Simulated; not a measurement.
# AuCH₃ (singlet): one geometry, many settings at a displaced geometry (v1)

What do other methods and options give for AuCH₃ (singlet) at this geometry, and how long do they take?

Program: an electronic-structure code, Gaussian basis. Level of theory: the settings change from run to run. These are calculated values, not measurements.

4 further runs of the same task are left out: 2 that didn't finish, 2 set aside as unsound or not needed.

**1. The system**

The geometry is a PBE0/def2-TZVP stationary point (not a proven minimum) with its atoms shifted at random (size 0.040 Å). No spin-orbit coupling is included. Elements past krypton take def2 core potentials.

5 atoms, charge 0, spin multiplicity 1.

Atoms are counted from 1 here; the program's logs count them from 0.

Bond lengths: Au1–C2 2.010 Å, C2–H3 1.050 Å, C2–H4 1.061 Å, C2–H5 1.125 Å. Angles: Au1–C2–H3 111.5°, Au1–C2–H4 104.5°, Au1–C2–H5 102.0°, H3–C2–H4 113.2°, H3–C2–H5 109.4°, H4–C2–H5 115.7°.

Coordinates:

```xyz
5
CH3Au
Au   -0.1467    0.0019    0.0023
C     1.8633   -0.0293   -0.0211
H     2.2323   -1.0112   -0.0606
H     2.1467    0.4885    0.8610
H     2.0933    0.4957   -0.9895
```

**2. MP2 on RHF/def2-SVP**

The input, in.yaml:

```yaml
crystal:
  periodic: [false, false, false]
  atoms:
    - {symbol: Au, position_ang: [-0.146743, 0.001927, 0.002256]}
    - {symbol: C, position_ang: [1.863324, -0.029340, -0.021130]}
    - {symbol: H, position_ang: [2.232275, -1.011154, -0.060551]}
    - {symbol: H, position_ang: [2.146674, 0.488464, 0.860969]}
    - {symbol: H, position_ang: [2.093279, 0.495733, -0.989533]}
basis:
  gaussian: {orbitals: def2-SVP}
magnetization: {spin_polarized: false}
correlation: {method: mp2, electrons: valence}
```

Started as:

```console
dft run in.yaml --threads 1 --pin off --events-out ev --progress --plain --max-ram 2393MiB
```

Log:

```text
Functional definition: HF
  name "HF"
  cite "Fock, Z. Phys. 61, 126 (1930) doi:10.1007/BF01340294"
  parent pbe
  exchange = exact_x
  correlation = 0
626 factors; integrals over basis functions are off by at most 1.3e-3 eV
mean field evaluation 1: about -4742.8640 eV, gradient 2.2e1 eV
mean field evaluation 2: about -4742.8687 eV, gradient 2.2e1 eV
mean field evaluation 4: about -4744.0552 eV, gradient 2.2e0 eV
mean field evaluation 8: about -4744.0763 eV, gradient 6.7e-4 eV
mean field -4744.07628762 eV, -174.3415879196 hartree, gradient 1.2e-6 eV, S^2 0.000000; 0 other end points of the search recorded, 0 dependent functions left out
1 core orbitals not correlated: weight in the atoms' cores, before any rotation towards them, 1.000 or more for the frozen orbitals, at most 0.000 for the correlated occupied ones
reference -4744.07628762 eV, -174.3415879196 hartree; 13, 13 occupied and 47, 47 virtual orbitals, 626 factors
second order -14.36998350 eV of doubles, -0.00000000 eV of singles
Total energy: -4758.44627112 eV, -174.8696750729 hartree
```

Run time: 1.7 s. Hardware: 1 thread of AMD EPYC, shared host.

**3. HF/def2-SVP**

Changes to in.yaml since step 2:

```diff
@@ -11,2 +11,4 @@
 magnetization: {spin_polarized: false}
-correlation: {method: mp2, electrons: valence}
+hamiltonian: {xc: hf}
+scf: {lower_state_search: off}
+output: {forces: true, orbitals: {seedname: orbitals}}
```

Same command.

Log, shortened:

```text
Functional definition: HF
  name "HF"
  cite "Fock, Z. Phys. 61, 126 (1930) doi:10.1007/BF01340294"
  parent pbe
[...]
626 factors; integrals over basis functions are off by at most 1.3e-3 eV
[...]
mean field -4744.07628762 eV, -174.3415879196 hartree, gradient 1.2e-6 eV, S^2 0.000000; 0 other end points of the search recorded, 0 dependent functions left out
[...]
reference -4744.07628762 eV, -174.3415879196 hartree; 14, 14 occupied and 47, 47 virtual orbitals, 626 factors
Total energy: -4744.07628762 eV, -174.3415879196 hartree
Atom 0 at    -0.146743     0.001927     0.002256 Å, force    -1.196333    -0.195821     0.066238 eV/Å
Atom 1 at     1.863324    -0.029340    -0.021130 Å, force    -0.341340     1.393943    -2.069779 eV/Å
Atom 2 at     2.232275    -1.011154    -0.060551 Å, force     0.544125    -1.482069     0.095565 eV/Å
Atom 3 at     2.146674     0.488464     0.860969 Å, force     0.748604     0.608877     0.615179 eV/Å
Atom 4 at     2.093279     0.495733    -0.989533 Å, force     0.244943    -0.324930     1.292797 eV/Å
Dipole moment:    -0.302203     0.030662    -0.003601 e Å
Checks for a lower state left out: stability, starts, cluster_reference, orbital_swaps, neighbouring_geometries, increment
```

It took 1.8 s on 1 thread of AMD EPYC, shared host.

**4. CCSD(T) on RHF/def2-SVPD**

Changes to in.yaml since step 3:

```diff
@@ -9,6 +9,4 @@
 basis:
-  gaussian: {orbitals: def2-SVP}
+  gaussian: {orbitals: def2-SVPD, fitting: {mean_field: def2-universal-jkfit}}
 magnetization: {spin_polarized: false}
-hamiltonian: {xc: hf}
-scf: {lower_state_search: off}
-output: {forces: true, orbitals: {seedname: orbitals}}
+correlation: {method: ccsd_t, electrons: outside_noble_gas}
```

Launched as before.

Log, shortened:

```text
Functional definition: HF
  name "HF"
  cite "Fock, Z. Phys. 61, 126 (1930) doi:10.1007/BF01340294"
  parent pbe
[...]
376 factors; integrals over basis functions are off by at most 2.5e-1 eV
[...]
mean field -4744.12458505 eV, -174.3433628174 hartree, gradient 1.3e-6 eV, S^2 0.000000; 0 other end points of the search recorded, 0 dependent functions left out
5 core orbitals not correlated: weight in the atoms' cores, before any rotation towards them, 1.000 or more for the frozen orbitals, at most 0.000 for the correlated occupied ones
reference -4744.12458505 eV, -174.3433628174 hartree; 9, 9 occupied and 65, 65 virtual orbitals, 376 factors
second order -12.49519603 eV of doubles, -0.00000000 eV of singles
cycle   1  -11.94209133 eV  change    5.5e-1 eV  update   1.1e-1
[...]
cycle  11  -12.38200196 eV  change   -6.9e-6 eV  update   7.2e-6
perturbative correction -0.39052866 eV, -0.0143516634 hartree
Total energy: -4756.89711567 eV, -174.8127446602 hartree
```

Wall time 7 s (1 thread of AMD EPYC, shared host).

From the report: correlation -12.7725 eV; T1 0.025; largest double amplitude 0.04.

**5. The runs in one table**

Where basis and cores are those of an earlier RCCSDT(Q)/def2-SVP run (-4756.4218 eV), and the state is the same kind, the miss against it is given.

```
                   level         correlated  functions  energy (eV)  from RCCSDT(Q) (meV)   time
     MP2 on RHF/def2-SVP            valence         61   -4758.4463                        1.7 s
             HF/def2-SVP                            61   -4744.0763               12345.5  1.8 s
CCSD(T) on RHF/def2-SVPD  outside noble gas         79   -4756.8971                          7 s
```

**6. Results**

| quantity | value |
| --- | --- |
| runs | 3 |
| quickest | MP2 on RHF/def2-SVP, 1.7 s |
| slowest | CCSD(T) on RHF/def2-SVPD, 7 s |

In words: Total energies in different bases, with other cores or another treatment of relativity can't be set against each other. CCSD(T) on RHF/def2-SVPD took 4 times as long as MP2 on RHF/def2-SVP; the jobs differ in more than the method. Hartree-Fock, CASSCF and CASCI lack dynamic correlation by design.
